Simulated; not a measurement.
# Zn: stress in a strained cell

Aim: deform Zn (equal xx and yy strain of +1 %) and compute stress, forces and field gradients with LAPW, PAW and all-electron datasets made for the crystal.

Program: an electronic-structure code. Level of theory: DFT PBEsol, scalar-relativistic. These are calculated values, not measurements.

**1. The structure to begin with**

Symmetry: P6_3/mmc, No. 194, hexagonal system. Conventional cell: a = 2.665 Å, b = 2.665 Å, c = 4.947 Å, α = 90.00°, β = 90.00°, γ = 120.00°. Zn (site symmetry -6m2) has 12 Zn at 2.66 to 2.91 Å as nearest neighbours.

As a file:

```cif
data_structure
_symmetry_space_group_name_H-M 'P6_3/mmc'
_symmetry_Int_Tables_number 194
_cell_length_a 2.6648
_cell_length_b 2.6648
_cell_length_c 4.9467
_cell_angle_alpha 90.000
_cell_angle_beta 90.000
_cell_angle_gamma 120.000
_cell_volume 30.42
loop_
_atom_site_label
_atom_site_type_symbol
_atom_site_symmetry_multiplicity
_atom_site_Wyckoff_symbol
_atom_site_fract_x
_atom_site_fract_y
_atom_site_fract_z
_atom_site_occupancy
Zn1 Zn 2 c 0.33333 0.66667 0.25000 1
```

The file gives the conventional cell by its symmetry; the runs use the cell typed in the input.

Atoms are numbered in the order of the input: Zn1, Zn2.

**2. After the deformation**

Space group P6_3/mmc before, P6_3/mmc after.

**3. Full-potential LAPW**

File input.yaml:

```yaml
crystal:
  lattice:
    - [2.6914460337, 0.0, 0.0]
    - [-1.3457230169, 2.3308606381, 0.0]
    - [0.0, 0.0, 4.9467]
  atoms:
    - { symbol: Zn, position: [0.3333333333, 0.6666666667, 0.25] }
    - { symbol: Zn, position: [0.6666666667, 0.3333333333, 0.75] }
kpoints:
  mp_grid: { grid: [16, 16, 8] }
  band_path:
    path:
      - [0.0, 0.0, 0.0]
      - [0.5, 0.0, 0.0]
      - [0.3333333333, 0.3333333333, 0.0]
      - [0.0, 0.0, 0.0]
      - [0.0, 0.0, 0.5]
      - [0.5, 0.0, 0.5]
      - [0.3333333333, 0.3333333333, 0.5]
      - [0.0, 0.0, 0.5]
      - [0.5, 0.0, 0.5]
    npoints: 5
scf:
  occupations: { method: fermi_dirac, width: 0.03 }
hamiltonian:
  xc: pbesol
  pseudopotentials: { kind: all_electron, lapw: { basis_error: 0.00025 } }
output:
  forces: true
  stress: true
  eigenvalues: true
```

Launch:

```
$ dft run input.yaml --threads 1 --pin off --max-ram 3072MiB --backend cpu --events-out ev --progress --plain --runs-dir out
```

The log of the run (excerpt; [...] marks lines left out):

```text
LAPW: plane waves up to 8.882 Å⁻¹, error target 2.5e-4 eV per atom; small_component_spin mean_spin; Zn in spheres of 1.346 Å, 20 of its electrons in bands, Dirac shells []
[...]
Pseudopotentials: kind: all_electron
Pseudopotential: Zn, LAPW, valence charge 20, Koelling and Harmon's equation, gaussian nucleus
Functional definition: PBEsol
[...]
Crystal: 2 atoms, lattice volume = 31.033 Å³
Basis set: ecut = 300.5565760729924 eV, 361 PW (Γ), exchange–correlation at level 2
Bands: 24, of which v1, the nominal top of the filled ones, is band 20 counted from 1 (19 counted from 0)
Symmetry: 24 space group operations
Space group: P63/mmc (ITA 194), of the structure as read, at distance tolerance 3.1e-5 Å
k-points: 150 of 2048
[...]
SCF iter   1: F=—  HF=-97670.026781 eV  |F-HF|=—  |Δ(HF+E_count)|=         —  Δρ=1.92e-2  dr2=6.81e-2  ethr=1.70e-4  ⟨swp⟩=3.0  Hψ=24054  notcnv=0
[...]
SCF iter   7: F=-97669.777793 eV  HF=-97669.777793 eV  |F-HF|=1.46e-10  |Δ(HF+E_count)|=   3.44e-8  Δρ=2.34e-7  dr2=8.79e-12  ethr=3.34e-12  ⟨swp⟩=3.0  Hψ=12175  notcnv=0
[...]
NSCF: frozen V_eff on 41 k-points
SCF converged after 7 iterations
Free energy (F): -97669.777793 eV
[...]
E sigma→0 (E₀):  -97669.777562 eV
Entropy (-TS):   -0.000461 eV (-0.230 meV/atom)
Fermi energy:    13.407231 eV
[...]
--- Forces (eV/Å), atoms counted from 1 ---
  atom   1  Zn    -0.00000000     0.00000000     0.00000000
  atom   2  Zn     0.00000000    -0.00000000     0.00000000
[...]
--- Stress (GPa, compression-positive) ---
       -7.539693       0.000000       0.000000
       -0.000000      -7.539693       0.000000
        0.000000       0.000000      -5.330018
  P = ⅓ Tr σ = -6.8031 GPa (-68.031 kbar)
--- Band table (eV; the first three rows and the last of 150) ---
  k-point 0: bands = ["-112.7877", "-112.7869", "-67.1133", "-67.1016", "-67.0898", "-67.0898", "-67.0884", "-67.0884", "3.1008", "4.9016", "5.5807", "5.7902", "5.7902", "5.8410", "5.8410", "6.1463", "6.1463", "6.3587", "6.3587", "9.8500", "10.4268", "27.0356", "30.2186", "30.2186"]
[...]
```

It took 40 s on 1 thread of Arm Neoverse V1, shared host; peak memory 0.53 GiB.

In short: pressure -6.80 GPa; no gap.

**4. Frozen-core PAW**

File input.yaml:

```yaml
crystal:
  lattice:
    - [2.6914460337, 0.0, 0.0]
    - [-1.3457230169, 2.3308606381, 0.0]
    - [0.0, 0.0, 4.9467]
  atoms:
    - { symbol: Zn, position: [0.3333333333, 0.6666666667, 0.25] }
    - { symbol: Zn, position: [0.6666666667, 0.3333333333, 0.75] }
kpoints:
  mp_grid: { grid: [16, 16, 8] }
scf:
  occupations: { method: fermi_dirac, width: 0.03 }
hamiltonian:
  xc: pbesol
  pseudopotentials: { kind: paw }
output:
  forces: true
  stress: true
  eigenvalues: true
  efg: { contact_densities: true }
```

Launch:

```
$ dft run input.yaml --threads 1 --pin off --max-ram 3072MiB --backend cpu --events-out ev --progress --plain --runs-dir out
```

The log of the run (excerpt; [...] marks lines left out):

```text
[...]
Pseudopotentials: kind: paw
Pseudopotential: Zn, paw, valence charge 12, recommended cutoff 420 eV (normal)
[... 1 set-up line as earlier in the session ...]
[...]
Crystal: 2 atoms, lattice volume = 31.033 Å³
Basis set: ecut = 420 eV, 635 PW (Γ), exchange–correlation on 36×36×72 points (8 copies of the dense FFT grid, shifted against one another)
Bands: 16, of which v1, the nominal top of the filled ones, is band 12 counted from 1 (11 counted from 0)
[... 2 set-up lines as earlier in the session ...]
k-points: 150 of 2048
[...]
SCF iter   1: F=—  HF=-6561.761544 eV  |F-HF|=—  |Δ(HF+E_count)|=         —  Δρ=4.31e-3  dr2=3.29e-3  ethr=1.77e-3  ⟨swp⟩=5.3  Hψ=11909  notcnv=0
[...]
--- Forces (eV/Å), atoms counted from 1 ---
  atom   1  Zn     0.00000000     0.00000000     0.00000000
  atom   2  Zn    -0.00000000    -0.00000000     0.00000000
[...]
--- Stress (GPa, compression-positive) ---
       -7.561768      -0.000000       0.000000
       -0.000000      -7.561768       0.000000
        0.000000       0.000000      -5.322804
  P = ⅓ Tr σ = -6.8154 GPa (-68.154 kbar)
--- PAW observables at the nuclei: V_zz in 10²¹ V/m², potentials from the cell's mean, atoms counted from 1 ---
  atom   1  Zn V_zz =    +3.198133   η = 0.0000   by run symmetry: allowed
            electrostatic potential = -3945.849729 V   contact ρ = 166280.461429 e/Å³
  atom   2  Zn V_zz =    +3.198133   η = 0.0000   by run symmetry: allowed
            electrostatic potential = -3945.849729 V   contact ρ = 166280.461429 e/Å³
--- Band table (eV; the first three rows and the last of 150) ---
  k-point 0: bands = ["0.3185", "2.1111", "2.7867", "2.9964", "2.9964", "3.0471", "3.0471", "3.3516", "3.3516", "3.5638", "3.5638", "7.0658", "7.6429", "24.2438", "27.4295", "27.4295"]
[...]
```

Wall time 5.2 s (1 thread of Arm Neoverse V1, shared host); peak memory 0.36 GiB.

In short: pressure -6.82 GPa; no gap; Vzz Zn1 3.20 (η = 0.00) (10²¹ V/m²).

**5. Datasets made for this crystal**

Changes to input.yaml since step 4:

```diff
@@ -14,3 +14,3 @@
   xc: pbesol
-  pseudopotentials: { kind: paw }
+  pseudopotentials: { kind: all_electron, datasets: crystal }
 output:
```

Launch:

```
$ dft run input.yaml --threads 1 --pin off --max-ram 3072MiB --backend cpu --events-out ev --progress --plain --runs-dir out
```

The log of the run (excerpt; [...] marks lines left out):

```text
[...]
[... 1 set-up line as earlier in the session ...]
Pseudopotential: Zn, paw, valence charge 12, recommended cutoff 260 eV (normal), Koelling and Harmon's equation, gaussian nucleus
[... 1 set-up line as earlier in the session ...]
[...]
Crystal: 2 atoms, lattice volume = 31.033 Å³
Basis set: ecut = 260 eV, 313 PW (Γ), exchange–correlation on 30×30×54 points (8 copies of the dense FFT grid, shifted against one another)
Bands: 16, of which v1, the nominal top of the filled ones, is band 12 counted from 1 (11 counted from 0)
[... 2 set-up lines as earlier in the session ...]
k-points: 150 of 2048
[...]
SCF iter   1: F=—  HF=-97669.908014 eV  |F-HF|=—  |Δ(HF+E_count)|=         —  Δρ=4.22e-2  dr2=5.69e-1  ethr=2.56e-3  ⟨swp⟩=2.9  Hψ=12734  notcnv=0
[...]
--- Forces (eV/Å), atoms counted from 1 ---
  atom   1  Zn     0.00000000     0.00000000     0.00000000
  atom   2  Zn     0.00000000    -0.00000000     0.00000000
[...]
--- Stress (GPa, compression-positive) ---
       -7.535303      -0.000000       0.000000
       -0.000000      -7.535303       0.000000
        0.000000       0.000000      -5.328990
  P = ⅓ Tr σ = -6.7999 GPa (-67.999 kbar)
--- PAW observables at the nuclei: V_zz in 10²¹ V/m², potentials from the cell's mean, atoms counted from 1 ---
  atom   1  Zn V_zz =    +3.201875   η = 0.0000   by run symmetry: allowed
            electrostatic potential = -3944.296612 V   contact ρ = 166350.394261 e/Å³
  atom   2  Zn V_zz =    +3.201875   η = 0.0000   by run symmetry: allowed
            electrostatic potential = -3944.296612 V   contact ρ = 166350.394261 e/Å³
--- Band table (eV; the first three rows and the last of 150) ---
  k-point 0: bands = ["3.1008", "4.9017", "5.5809", "5.7904", "5.7904", "5.8411", "5.8411", "6.1465", "6.1465", "6.3589", "6.3589", "9.8500", "10.4268", "27.0356", "30.2186"]
[...]
```

It took 14 s on 1 thread of Arm Neoverse V1, shared host; peak memory 0.48 GiB.

Result: pressure -6.80 GPa; no gap; Vzz Zn1 3.20 (η = 0.00) (10²¹ V/m²).

**6. Stress and forces compared**

Stress (GPa, compression positive):

```csv
method,xx,yy,zz,yz,xz,xy
LAPW,-7.54,-7.54,-5.33,0.00,0.00,0.00
PAW,-7.56,-7.56,-5.32,0.00,0.00,0.00
crystal datasets,-7.54,-7.54,-5.33,0.00,0.00,0.00
```

```
          method  pressure (GPa)  Vzz Zn1 (10²¹ V/m²)  SCF cycles, all passes
            LAPW           -6.80                    –                       7
             PAW           -6.82                 3.20                       6
crystal datasets           -6.80                 3.20                       8
```

**7. Summary of results**

```
                                 quantity                                              value
                                 pressure  LAPW -6.80, PAW -6.82, crystal datasets -6.80 GPa
largest shear or deviatoric stress (LAPW)                                           1.47 GPa
```

What this shows: The largest part of the stress beyond the pressure is 1.47 GPa in size, in the zz component; the atoms are carried along and not relaxed. No run of the undeformed cell stands beside it, so the pressure holds what the given cell had before the change. PAW: stress within 0.02 GPa of LAPW. Crystal datasets: stress within 0.01 GPa of LAPW.
